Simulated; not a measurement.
# LiNbO3: W on a Nb site, part 2 of 3

Aim: put W on a Nb site into a supercell of LiNbO3 (R3c host), relax it, and see where its spin, its levels and any extra charge sit.

DFT PBE, scalar-relativistic, plane waves, PAW. The steps go on from the part before.

## (3) Relaxing the defect cell

Atoms within 3.2 Å of the site are nudged at random by about 0.03 Å, and the nearest get small starting moments, so that symmetry and spin can break.

Input file input.yaml:

```yaml
crystal:
  lattice:
    - [-5.1516, -2.974278, 4.623]
    - [5.1516, -2.974278, 4.623]
    - [0.0, 5.948555, 4.623]
  atoms:
    - { symbol: Li, position: [0.2815, 0.2815, 0.2815] }
    - { symbol: Li, position: [0.7877120586, 0.78564071, 0.2720881541] }
    - { symbol: Li, position: [0.7858629656, 0.2864154779, 0.7817108101] }
    - { symbol: Li, position: [0.281918782, 0.7794159207, 0.7868701587] }
    - { symbol: Li, position: [0.7815, 0.2815, 0.2815] }
    - { symbol: Li, position: [0.2815, 0.7815, 0.2815] }
    - { symbol: Li, position: [0.2815, 0.2815, 0.7815] }
    - { symbol: Li, position: [0.7830630946, 0.7866926574, 0.7918153467] }
    - { symbol: W, position: [0.0002433553, 0.0025176503, 0.0073254663], spin: 0.5 }
    - { symbol: Nb, position: [0.500055, 0.500055, 5.5e-05] }
    - { symbol: Nb, position: [0.500055, 5.5e-05, 0.500055] }
    - { symbol: Nb, position: [5.5e-05, 0.500055, 0.500055] }
    - { symbol: Nb, position: [0.500055, 5.5e-05, 5.5e-05] }
    - { symbol: Nb, position: [5.5e-05, 0.500055, 5.5e-05] }
    - { symbol: Nb, position: [5.5e-05, 5.5e-05, 0.500055] }
    - { symbol: Nb, position: [0.500055, 0.500055, 0.500055] }
    - { symbol: O, position: [0.538975, 0.41595, 0.235335] }
    - { symbol: O, position: [0.0401342019, 0.9119072269, 0.238259759], spin: 0.5 }
    - { symbol: O, position: [0.038975, 0.41595, 0.735335] }
    - { symbol: O, position: [0.538975, 0.91595, 0.735335] }
    - { symbol: O, position: [0.735335, 0.038975, 0.41595] }
    - { symbol: O, position: [0.235335, 0.538975, 0.41595] }
    - { symbol: O, position: [0.2317763522, 0.0377273558, 0.9182002788], spin: 0.5 }
    - { symbol: O, position: [0.735335, 0.538975, 0.91595] }
    - { symbol: O, position: [0.9198391913, 0.2372142096, 0.039535296], spin: 0.5 }
    - { symbol: O, position: [0.41595, 0.735335, 0.038975] }
    - { symbol: O, position: [0.41595, 0.235335, 0.538975] }
    - { symbol: O, position: [0.91595, 0.735335, 0.538975] }
    - { symbol: O, position: [0.235335, 0.41595, 0.038975] }
    - { symbol: O, position: [0.7356001764, 0.9121930958, 0.0385678186] }
    - { symbol: O, position: [0.735335, 0.41595, 0.538975] }
    - { symbol: O, position: [0.235335, 0.91595, 0.538975] }
    - { symbol: O, position: [0.41595, 0.038975, 0.235335] }
    - { symbol: O, position: [0.91595, 0.538975, 0.235335] }
    - { symbol: O, position: [0.9161517655, 0.046528868, 0.7324157468] }
    - { symbol: O, position: [0.41595, 0.538975, 0.735335] }
    - { symbol: O, position: [0.038975, 0.235335, 0.41595] }
    - { symbol: O, position: [0.538975, 0.735335, 0.41595] }
    - { symbol: O, position: [0.538975, 0.235335, 0.91595] }
    - { symbol: O, position: [0.0411447639, 0.7322277639, 0.9199065291] }
magnetization:
  spin_polarized: true
basis:
  ecutwfc: 420
  fft_grid_basis: typed
kpoints:
  mp_grid: { grid: [3, 3, 3] }
hamiltonian:
  xc: pbe
  pseudopotentials: { kind: paw }
scf:
  occupations: { method: gaussian, width: 0.05 }
output:
  forces: true
  stress: false
  eigenvalues: false
  bader: false
  write_density: false
  volumetric_format: npy
  populations: true
relax:
  adjacent_minimum: "off"
  max_steps: 30
  f_tol: 0.05
```

Launch:

```bash
$ dft run input.yaml --threads 4 --pin off --max-ram 10240MiB --backend cpu --events-out ev --progress --plain --runs-dir out
```

What it wrote:

```text
settings of this run that can trade accuracy for cost: output.eigenvalues: false. Do not mix this run's numbers with those of runs without the same settings; the input reference describes each key
Warning: RAYON_NUM_THREADS=4 ignored (pool sized by the plan → 4); use --threads N
Engine: dft, aarch64-unknown-linux-gnu
Pseudopotentials: kind: paw
Pseudopotential: Li, paw, valence charge 3, recommended cutoff 420 eV (normal), Li.paw
Pseudopotential: W, paw, valence charge 14, recommended cutoff 420 eV (normal), W.paw
Pseudopotential: Nb, paw, valence charge 13, recommended cutoff 420 eV (normal), Nb.paw
Pseudopotential: O, paw, valence charge 6, recommended cutoff 420 eV (normal), O.paw
Functional definition: PBE
  parameter kappa = 0.804
  parameter beta = 0.06672455060314922
  exchange = pbe_x(kappa = kappa, mu = beta*pi^2/3)
  correlation = pbe_c(beta = beta)
Crystal: 40 atoms, lattice volume = 425.010 Å³
Basis set: ecut = 420 eV, 8319 PW (Γ), exchange–correlation on 108×108×108 points (8 copies of the dense FFT grid, shifted against one another)
Bands: 178, of which v1, the nominal top of the filled ones, is band 137 counted from 1 (136 counted from 0)
Symmetry: 1 space group operations
Space group: P1 (ITA 1), of the structure as read, at distance tolerance 7.5e-5 Å
Magnetic group: BNS 1.1 (UNI 1), of the structure as read, at distance tolerance 7.5e-5 Å
k-points: 14 of 27 (time reversal used)
Non-local potential: Li, projectors of the file, l = 0: 3, l = 1: 2, l = 2: 1
Non-local potential: W, projectors of the file, l = 0: 3, l = 1: 2, l = 2: 2, l = 3: 1
Non-local potential: Nb, projectors of the file, l = 0: 3, l = 1: 2, l = 2: 2, l = 3: 1
Non-local potential: O, projectors of the file, l = 0: 2, l = 1: 2, l = 2: 1
PAW form: soft (Blöchl's): semilocal exchange-correlation on the pseudo side does not see the compensation charge
PAW one-centre angular grid: Li, 110 points (default); XC on 64 Gauss nodes
PAW one-centre angular grid: W, 590 points (default); XC on 64 Gauss nodes
PAW one-centre angular grid: Nb, 590 points (default); XC on 64 Gauss nodes
PAW one-centre angular grid: O, 110 points (default); XC on 64 Gauss nodes
Initial density: superposition of atomic densities (chi_scale 0.1, normalization cell, long waves kept (reshape's long-wave potential 0.32 eV rms))
Starting moments: Σ|m| = 2 μB on 4 of 40 sites
Initial wavefunctions: pseudopotential atomic-orbital guess
Functional: x = pbe(κ = 0.804, μ = 0.2195149727645171), c = pbe(β = 0.06672455060314922)
SCF iter   1: F=—  HF=-57551.040114 eV  |F-HF|=—  |Δ(HF+E_count)|=         —  Δρ=5.04e-2 (↑5.04e-2 ↓4.72e-2)  dr2=5.41e1  dr2_m=4.93e-1  M=0.029 μB ∫|m|=0.470 μB  β_m=0.30  ethr=3.10e-3  ⟨swp⟩=6.0  Hψ=19649  notcnv=0  defer=260
Mixer restart at iter 1: flushing history
preconditioner: auto → Kerker (q_TF=auto, 2.534 Å⁻¹)  [metal: Δε(μ)=0.002 eV  Ē_g=12.600 eV  σ=0.050 eV  W_gap=0.02  n_scr=110 (ndim 8)  ℏωp=25.0 eV  f_vac=0.000  D(μ)=16.07/eV (n_scr^D=134)]
spin=Collinear: Kerker preconditioning applied to the charge; magnetization (m = ρ↑ − ρ↓) channel mixes plain (no charge-response kernel on spin).
SCF iter   2: F=—  HF=-57546.982317 eV  |F-HF|=—  |Δ(HF+E_count)|=    4.06e0  Δρ=2.99e-2 (↑2.99e-2 ↓2.80e-2)  dr2=2.41e1  dr2_m=2.88e-1  M=0.025 μB ∫|m|=0.326 μB  β_m=0.47  ethr=3.10e-3  ⟨swp⟩=2.0  Hψ=7919  notcnv=0  defer=945
SCF iter   3: F=—  HF=-57547.316612 eV  |F-HF|=—  |Δ(HF+E_count)|=   3.34e-1  Δρ=1.33e-2 (↑1.33e-2 ↓1.31e-2)  dr2=7.48e0  dr2_m=4.44e-2  M=0.036 μB ∫|m|=0.142 μB  β_m=0.71  ethr=3.10e-3  ⟨swp⟩=2.9  Hψ=7430  notcnv=0  defer=948
SCF iter   4: F=—  HF=-57546.806197 eV  |F-HF|=—  |Δ(HF+E_count)|=   5.10e-1  Δρ=6.65e-3 (↑6.20e-3 ↓6.65e-3)  dr2=1.00e0  dr2_m=1.69e-3  M=-0.108 μB ∫|m|=0.115 μB  β_m=0.85  ethr=2.74e-3  ⟨swp⟩=3.6  Hψ=8613  notcnv=0  defer=922
SCF iter   5: F=—  HF=-57547.241545 eV  |F-HF|=—  |Δ(HF+E_count)|=   4.35e-1  Δρ=3.35e-3 (↑3.11e-3 ↓3.35e-3)  dr2=2.54e-1  dr2_m=3.41e-4  M=-0.136 μB ∫|m|=0.138 μB  β_m=0.93  ethr=3.67e-4  ⟨swp⟩=3.1  Hψ=9829  notcnv=0  defer=919
SCF iter   6: F=—  HF=-57547.285061 eV  |F-HF|=—  |Δ(HF+E_count)|=         —  Δρ=5.27e-3 (↑5.07e-3 ↓5.27e-3)  dr2=1.51e-1  dr2_m=7.37e-2  M=-0.982 μB ∫|m|=0.985 μB  β_m=0.93  ethr=9.30e-5  ⟨swp⟩=3.0  Hψ=10007  notcnv=0  defer=935
Mixer restart at iter 6: flushing history
SCF iter   7: F=—  HF=-57547.301170 eV  |F-HF|=—  |Δ(HF+E_count)|=   1.61e-2  Δρ=3.19e-3 (↑3.19e-3 ↓2.99e-3)  dr2=1.28e-1  dr2_m=3.11e-3  M=-1.000 μB ∫|m|=1.034 μB  β_m=0.83  ethr=5.53e-5  ⟨swp⟩=2.0  Hψ=9242  notcnv=0  defer=935
SCF iter   8: F=—  HF=-57547.281299 eV  |F-HF|=—  |Δ(HF+E_count)|=   1.99e-2  Δρ=1.18e-3 (↑1.10e-3 ↓1.18e-3)  dr2=3.09e-2  dr2_m=1.07e-3  M=-1.000 μB ∫|m|=1.045 μB  β_m=0.81  ethr=4.68e-5  ⟨swp⟩=2.0  Hψ=7839  notcnv=0  defer=939
SCF iter   9: F=—  HF=-57547.279058 eV  |F-HF|=—  |Δ(HF+E_count)|=   2.24e-3  Δρ=5.68e-4 (↑4.54e-4 ↓5.68e-4)  dr2=1.03e-2  dr2_m=3.08e-4  M=-1.000 μB ∫|m|=1.058 μB  β_m=0.91  ethr=1.13e-5  ⟨swp⟩=1.5  Hψ=5026  notcnv=0  defer=939
SCF iter  10: F=—  HF=-57547.278311 eV  |F-HF|=—  |Δ(HF+E_count)|=   7.47e-4  Δρ=3.18e-4 (↑3.07e-4 ↓3.18e-4)  dr2=2.65e-3  dr2_m=1.58e-5  M=-1.000 μB ∫|m|=1.066 μB  β_m=0.85  ethr=3.79e-6  ⟨swp⟩=2.1  Hψ=8167  notcnv=0  defer=939
SCF iter  11: F=—  HF=-57547.277861 eV  |F-HF|=—  |Δ(HF+E_count)|=   4.50e-4  Δρ=1.71e-4 (↑1.71e-4 ↓1.59e-4)  dr2=7.24e-4  dr2_m=1.02e-5  M=-1.000 μB ∫|m|=1.067 μB  β_m=0.83  ethr=9.70e-7  ⟨swp⟩=2.0  Hψ=7955  notcnv=0  defer=940
SCF iter  12: F=—  HF=-57547.277675 eV  |F-HF|=—  |Δ(HF+E_count)|=   1.86e-4  Δρ=8.90e-5 (↑6.70e-5 ↓8.90e-5)  dr2=1.78e-4  dr2_m=2.75e-6  M=-1.000 μB ∫|m|=1.064 μB  β_m=0.84  ethr=2.65e-7  ⟨swp⟩=2.0  Hψ=7858  notcnv=0  defer=940
SCF iter  13: F=—  HF=-57547.277701 eV  |F-HF|=—  |Δ(HF+E_count)|=   2.62e-5  Δρ=5.09e-5 (↑3.07e-5 ↓5.09e-5)  dr2=7.73e-5  dr2_m=1.53e-6  M=-1.000 μB ∫|m|=1.064 μB  β_m=0.92  ethr=6.52e-8  ⟨swp⟩=2.0  Hψ=7454  notcnv=0  defer=940
SCF iter  14: F=—  HF=-57547.277697 eV  |F-HF|=—  |Δ(HF+E_count)|=   4.80e-6  Δρ=3.79e-5 (↑2.71e-5 ↓3.79e-5)  dr2=3.03e-5  dr2_m=7.86e-7  M=-1.000 μB ∫|m|=1.064 μB  β_m=0.96  ethr=2.29e-8  ⟨swp⟩=2.0  Hψ=15023  notcnv=0
SCF iter  15: F=-57547.277687 eV  HF=-57547.277694 eV  |F-HF|=7.88e-6  |Δ(HF+E_count)|=   2.16e-6  Δρ=2.32e-5 (↑1.67e-5 ↓2.32e-5)  dr2=9.71e-6  dr2_m=1.61e-7  M=-1.000 μB ∫|m|=1.064 μB  ethr=1.11e-8  ⟨swp⟩=3.0  Hψ=11607  notcnv=0
SCF 1 converged in 15 iterations: F = -57547.277687 eV  dr2 = 9.71e-6
relax step   1: F+E_penalty+E_count = -57547.27768660 eV  Δ(F+E_penalty+E_count) = +0.000e0 eV  max|allowed force component| = 1.985e0 eV/Å  Δτ_max = 0.0000 Å  (15 SCF iters, dr2 threshold 6.25e-5 eV, accepted)
[... 16 lines left out ...]
relax step   2: F+E_penalty+E_count = -57547.60394665 eV  Δ(F+E_penalty+E_count) = -3.263e-1 eV  max|allowed force component| = 7.092e-1 eV/Å  Δτ_max = 0.0735 Å  (9 SCF iters, dr2 threshold 1.00e-4 eV, accepted)
[... 27 lines left out ...]
relax step   4: F+E_penalty+E_count = -57547.77013959 eV  Δ(F+E_penalty+E_count) = -4.277e-2 eV  max|allowed force component| = 3.394e-1 eV/Å  Δτ_max = 0.0478 Å  (9 SCF iters, dr2 threshold 1.29e-5 eV, accepted)
[... 30 lines left out ...]
relax step   6: F+E_penalty+E_count = -57547.76560751 eV  Δ(F+E_penalty+E_count) = +3.513e-2 eV  max|allowed force component| = 6.012e-1 eV/Å  Δτ_max = 0.0651 Å  (14 SCF iters, rejected (line search))
[... 16 lines left out ...]
relax step   7: F+E_penalty+E_count = -57547.80596510 eV  Δ(F+E_penalty+E_count) = -5.232e-3 eV  max|allowed force component| = 4.793e-2 eV/Å  Δτ_max = 0.0317 Å  (13 SCF iters, accepted)
SCF converged after 13 iterations
Magnetization: -0.2945 μB (136.3527 up, 136.6473 down)
Absolute magnetization: 0.3154 μB (∫|ρ↑−ρ↓|, with the PAW one-centre terms)
Spin contamination: 0.0005 ħ² per cell (⟨S²⟩ above its minimum at these occupations)
Per-site moments (μB) at R_I (Å): [(-3.0066004791412784e-5, 0.8499686137081727), (-2.5756763173670644e-5, 0.8281936607118419), (-2.451846639079198e-5, 0.8277067570404594), (-2.4113421459294606e-5, 0.827682163765479), (-5.9526647427371845e-5, 0.8375971009968775), (-6.050438608308691e-5, 0.8375816787083931), (-5.9659234845940836e-5, 0.837566862978992), (-1.0144550818599451e-6, 0.8261441304990795), (-0.06290443069806398, 0.7853281028734727), (-0.004748169446789598, 0.7754723612235045), (-0.0048902619315844865, 0.775446710970747), (-0.004963896783694962, 0.7754717840382163), (-0.01763336231360665, 0.7838141152720497), (-0.017870213989353453, 0.7839174167258188), (-0.018259223112817736, 0.7840056466751933), (-0.0003640088657376157, 0.7757117848271354), (0.0001172053369508148, 0.7754723612235045), (-0.0021486045256801016, 0.7860148051973033), (9.763791111883611e-6, 0.7839224803625154), (0.00011736020347315487, 0.7901652774712224), (2.85994163297323e-5, 0.7839387919457349), (0.00012413568068600216, 0.7754717840382163), (-0.0021147022271124777, 0.7853336474048083), (0.00011931746404271472, 0.7901850692717425), (-0.0019684305742178896, 0.7853281028734727), (3.7304860765279346e-5, 0.7838847511393716), (0.00012220893701921648, 0.775446710970747), (0.00012759673685848553, 0.7902290161778757), (-0.0009224363013686012, 0.787735733834225), (0.00030401259026335115, 0.8086663181661582), (3.282066851038888e-5, 0.7757984341760962), (-0.0008243641966939503, 0.7840056466751933), (-0.0009459996148837152, 0.7876279276929459), (-0.0008560908166280198, 0.7839174167258188), (0.00029552285449819046, 0.8093190271698119), (3.1201779693048916e-5, 0.7757982633922104), (-0.0009582004713158331, 0.7877448359173967), (3.127471792765649e-5, 0.7757117848271354), (-0.0007509649141718616, 0.7838141152720497), (0.0003791427332600706, 0.8083620491029331)]
Free energy (F): -57547.805965 eV
Harris-Foulkes:  -57547.805965 eV  (|F-HF|=2.57e-8)
Internal energy: -57547.794947 eV  (E = F + TS)
E sigma→0 (E₀):  -57547.800456 eV
Entropy (-TS):   -0.011018 eV (-0.275 meV/atom)
Fermi energy:    10.553712 eV
--- Per-component energies (eV) ---
  E_band       = -2157.267603
  E_kinetic    = 7596.698315
  E_local      = -17213.147834  (includes V_loc(G=0)·N_el)
  E_nonlocal   = 1684.465304
  E_hartree    = 5852.524946
  E_xc         = -3360.397578
  E_vxc        = -4108.865997  (∫ρ·V_xc dr)
  E_paw        = -34026.142856  (= ΣΔE_a)
  E_vpaw       = -1821.526301  (= ΣTr[D̂ρ^β])
  E_aug_tail   = 0.059005  (compensation charges beyond the density's cutoff)
  E_ewald      = -18081.854249
  E_smearing   = -0.011018  (= −TS)
  E_closure    = 0.000000  (closes the sum)
  Σ components = -57547.805965   (vs F -57547.805965, Δ=0.00e0)
--- Forces (eV/Å), atoms counted from 1 ---
  atom   1  Li     0.00003071    -0.00085074    -0.00237924
  atom   2  Li    -0.01024581     0.00008036     0.00488901
  atom   3  Li     0.00085202     0.01055276     0.00239125
  atom   4  Li     0.00980720    -0.00816646     0.00429052
  atom   5  Li     0.00455818    -0.00803443     0.00684457
  atom   6  Li     0.00412089     0.00755215     0.00828285
  atom   7  Li    -0.00892180     0.00102662     0.00651107
  atom   8  Li    -0.00166569    -0.00315358     0.02875857
  atom   9  W     -0.00404020    -0.00030783    -0.04792684
  atom  10  Nb    -0.00242202    -0.00534110    -0.01676277
  atom  11  Nb    -0.00563465     0.00698614    -0.01598969
  atom  12  Nb     0.01169887     0.00173823    -0.01348994
  atom  13  Nb     0.01265888     0.00237604    -0.00159120
  atom  14  Nb    -0.00872084     0.00867794     0.00249315
  atom  15  Nb    -0.00374299    -0.00222318     0.00457868
  atom  16  Nb    -0.00101927    -0.00088835     0.00668975
  atom  17  O     -0.00631254    -0.00405525     0.00434592
  atom  18  O     -0.00417176     0.01597240    -0.00255578
  atom  19  O      0.00227655    -0.00095071    -0.01032511
  atom  20  O      0.00582731    -0.00376739    -0.01055864
  atom  21  O     -0.00008017     0.00015109    -0.01063610
  atom  22  O      0.00480452    -0.00454093     0.00587101
  atom  23  O     -0.01777732    -0.01415539     0.00551217
  atom  24  O      0.00358880     0.00717218    -0.00885084
  atom  25  O      0.01676244    -0.00272224    -0.00029758
  atom  26  O     -0.00188204    -0.00092461    -0.01018029
  atom  27  O      0.00118980     0.00619179     0.00547542
  atom  28  O     -0.00760890     0.00024926    -0.00932501
  atom  29  O     -0.00545224     0.00211919     0.01481747
  atom  30  O     -0.01111116    -0.00060440    -0.00270344
  atom  31  O     -0.00305367    -0.00070645     0.00156026
  atom  32  O     -0.01041668     0.00147830     0.00745644
  atom  33  O      0.00364103     0.00134878     0.01119504
  atom  34  O      0.00326071     0.00884090     0.00748569
  atom  35  O      0.00641474     0.01291500    -0.00506238
  atom  36  O      0.00211370     0.00462401     0.00278154
  atom  37  O      0.00227019    -0.00573470     0.01338506
  atom  38  O      0.00199034    -0.00511761     0.00293175
  atom  39  O      0.00326201    -0.00871953     0.00808343
  atom  40  O      0.01315222    -0.01909091     0.00196714
  max |Σ_I F_I| component: 3.71e-5 eV/Å
--- Relaxed structure (7 steps of the walk, 6 accepted, 0 SCFs on fresh bases) ---
  F+E_penalty+E_count = -57547.80596510 eV   max|allowed force component| = 4.793e-2 eV/Å
  atoms:
    - { symbol: Li, position: [0.28001436485720926, 0.27989431446383184, 0.2801572619394199] }
    - { symbol: Li, position: [0.7767460317943231, 0.7812164842394109, 0.2812772542160351] }
    - { symbol: Li, position: [0.7813653413119572, 0.28137050243751827, 0.7768216088837535] }
    - { symbol: Li, position: [0.28136236372632406, 0.7765257023465656, 0.7814327304254833] }
    - { symbol: Li, position: [0.7817469171711638, 0.2775303078967464, 0.28559797226833167] }
    - { symbol: Li, position: [0.2853328113904898, 0.7816122088457588, 0.27765967850500695] }
    - { symbol: Li, position: [0.27762511275806084, 0.28535844219895246, 0.7818116662732448] }
    - { symbol: Li, position: [0.7718578283491762, 0.7717964164371017, 0.7720740207771553] }
    - { symbol: W, position: [-0.007753478508336662, -0.007778089141428883, -0.0078114427101050625] }
    - { symbol: Nb, position: [0.49902101722735215, 0.4953772863698981, 0.002255114510930023] }
    - { symbol: Nb, position: [0.49548170082892484, 0.0020386557135710914, 0.4991832745767497] }
    - { symbol: Nb, position: [0.002157110720890365, 0.4988963591953125, 0.49556649314521206] }
    - { symbol: Nb, position: [0.4936493255557318, 0.0002934861053768556, -0.0046939302993135035] }
    - { symbol: Nb, position: [-0.004836202695405828, 0.49348620477848604, 0.0005083568658600657] }
    - { symbol: Nb, position: [0.000447382545340852, -0.004983574977807298, 0.4934601491578312] }
    - { symbol: Nb, position: [0.5007864610114706, 0.5006874448117394, 0.5008792938738742] }
    - { symbol: O, position: [0.5429647011008316, 0.41081786411006826, 0.23656670259502396] }
    - { symbol: O, position: [0.04373156099668918, 0.9244409268401159, 0.232369920943408] }
    - { symbol: O, position: [0.04218171309176194, 0.42194511207436747, 0.7356862659779844] }
    - { symbol: O, position: [0.5417660684366574, 0.9145384441292584, 0.7371915892311439] }
    - { symbol: O, position: [0.735595129124049, 0.04209543774950819, 0.42221161681042324] }
    - { symbol: O, position: [0.23646128453105814, 0.5428546781340132, 0.41099379982281475] }
    - { symbol: O, position: [0.232266784229788, 0.04354017178740299, 0.9245401277923027] }
    - { symbol: O, position: [0.7370592971434777, 0.5415058095700354, 0.914707355911289] }
    - { symbol: O, position: [0.9244650404628172, 0.2321378955014682, 0.04379372256299868] }
    - { symbol: O, position: [0.42205823467704146, 0.735480467421785, 0.042283700793959045] }
    - { symbol: O, position: [0.4109119296930531, 0.2363454948950971, 0.5430962042489595] }
    - { symbol: O, position: [0.9146741540951832, 0.7369522572897412, 0.5417652547612313] }
    - { symbol: O, position: [0.23701753116745852, 0.4177790955926077, 0.03991489348731547] }
    - { symbol: O, position: [0.7412411533813799, 0.9273333731343341, 0.04363227972626438] }
    - { symbol: O, position: [0.7350306271538292, 0.4143006474674037, 0.5432794618693546] }
    - { symbol: O, position: [0.23659483772141177, 0.9119465472616165, 0.543712685203172] }
    - { symbol: O, position: [0.41802735844053696, 0.039768804241704675, 0.237129092879091] }
    - { symbol: O, position: [0.911978634365487, 0.5435396917486779, 0.23664450170954138] }
    - { symbol: O, position: [0.9276763708790292, 0.043453035934811535, 0.7412885827489492] }
    - { symbol: O, position: [0.4144218553019894, 0.5430485571236278, 0.7351387425784782] }
    - { symbol: O, position: [0.03985647648221849, 0.23693823423602767, 0.4180267736583986] }
    - { symbol: O, position: [0.5431803012332722, 0.7349169694280844, 0.4145399155636773] }
    - { symbol: O, position: [0.5436422837221215, 0.2364218550075603, 0.9121664142764234] }
    - { symbol: O, position: [0.04358429182418466, 0.7410024138996483, 0.9277812566383273] }
--- Löwdin populations: 40 sites ---
  site symbol       q [e]    m [muB]
     0     Li      2.2608    -0.0001
     1     Li      2.2635    -0.0000
     2     Li      2.2635    -0.0000
     3     Li      2.2635    -0.0000
     4     Li      2.2626     0.0000
     5     Li      2.2626     0.0000
     6     Li      2.2626    -0.0000
     7     Li      2.2613    -0.0000
     8      W     12.2423    -0.1303
     9     Nb     11.4896    -0.0104
    10     Nb     11.4897    -0.0108
    11     Nb     11.4898    -0.0109
    12     Nb     11.5124    -0.0390
    13     Nb     11.5128    -0.0396
    14     Nb     11.5129    -0.0404
    15     Nb     11.4812    -0.0009
    16      O      6.6880     0.0001
    17      O      6.6955    -0.0021
    18      O      6.6926     0.0001
    19      O      6.7093     0.0003
    20      O      6.6925     0.0001
    21      O      6.6882     0.0002
    22      O      6.6950    -0.0021
    23      O      6.7093     0.0003
    24      O      6.6949    -0.0019
    25      O      6.6925     0.0002
    26      O      6.6881     0.0002
    27      O      6.7092     0.0003
    28      O      6.6927    -0.0010
    29      O      6.7020     0.0010
    30      O      6.6964     0.0001
    31      O      6.6948    -0.0009
    32      O      6.6924    -0.0010
    33      O      6.6949    -0.0010
    34      O      6.7016     0.0010
    35      O      6.6965     0.0001
    36      O      6.6927    -0.0011
    37      O      6.6961     0.0001
    38      O      6.6945    -0.0008
    39      O      6.7014     0.0011
  spilling = 0.005340 (of n_electrons = 273.000000)
settings of this run that can trade accuracy for cost: output.eigenvalues: false. Do not mix this run's numbers with those of runs without the same settings; the input reference describes each key
```

Wall time 11 min (4 threads of Arm Neoverse V2, shared host); peak memory 2.8 GiB.

```
step  energy from step 1 (eV)  largest force component (eV/Å)
   1                    0.000                           1.985
   2                   -0.326                           0.709
   3                   -0.450                           0.318
   4                   -0.492                           0.339
   5                   -0.523                           0.068
   6                   -0.488                           0.601
   7                   -0.528                           0.048
```

(Continued in part 3 of 3.)
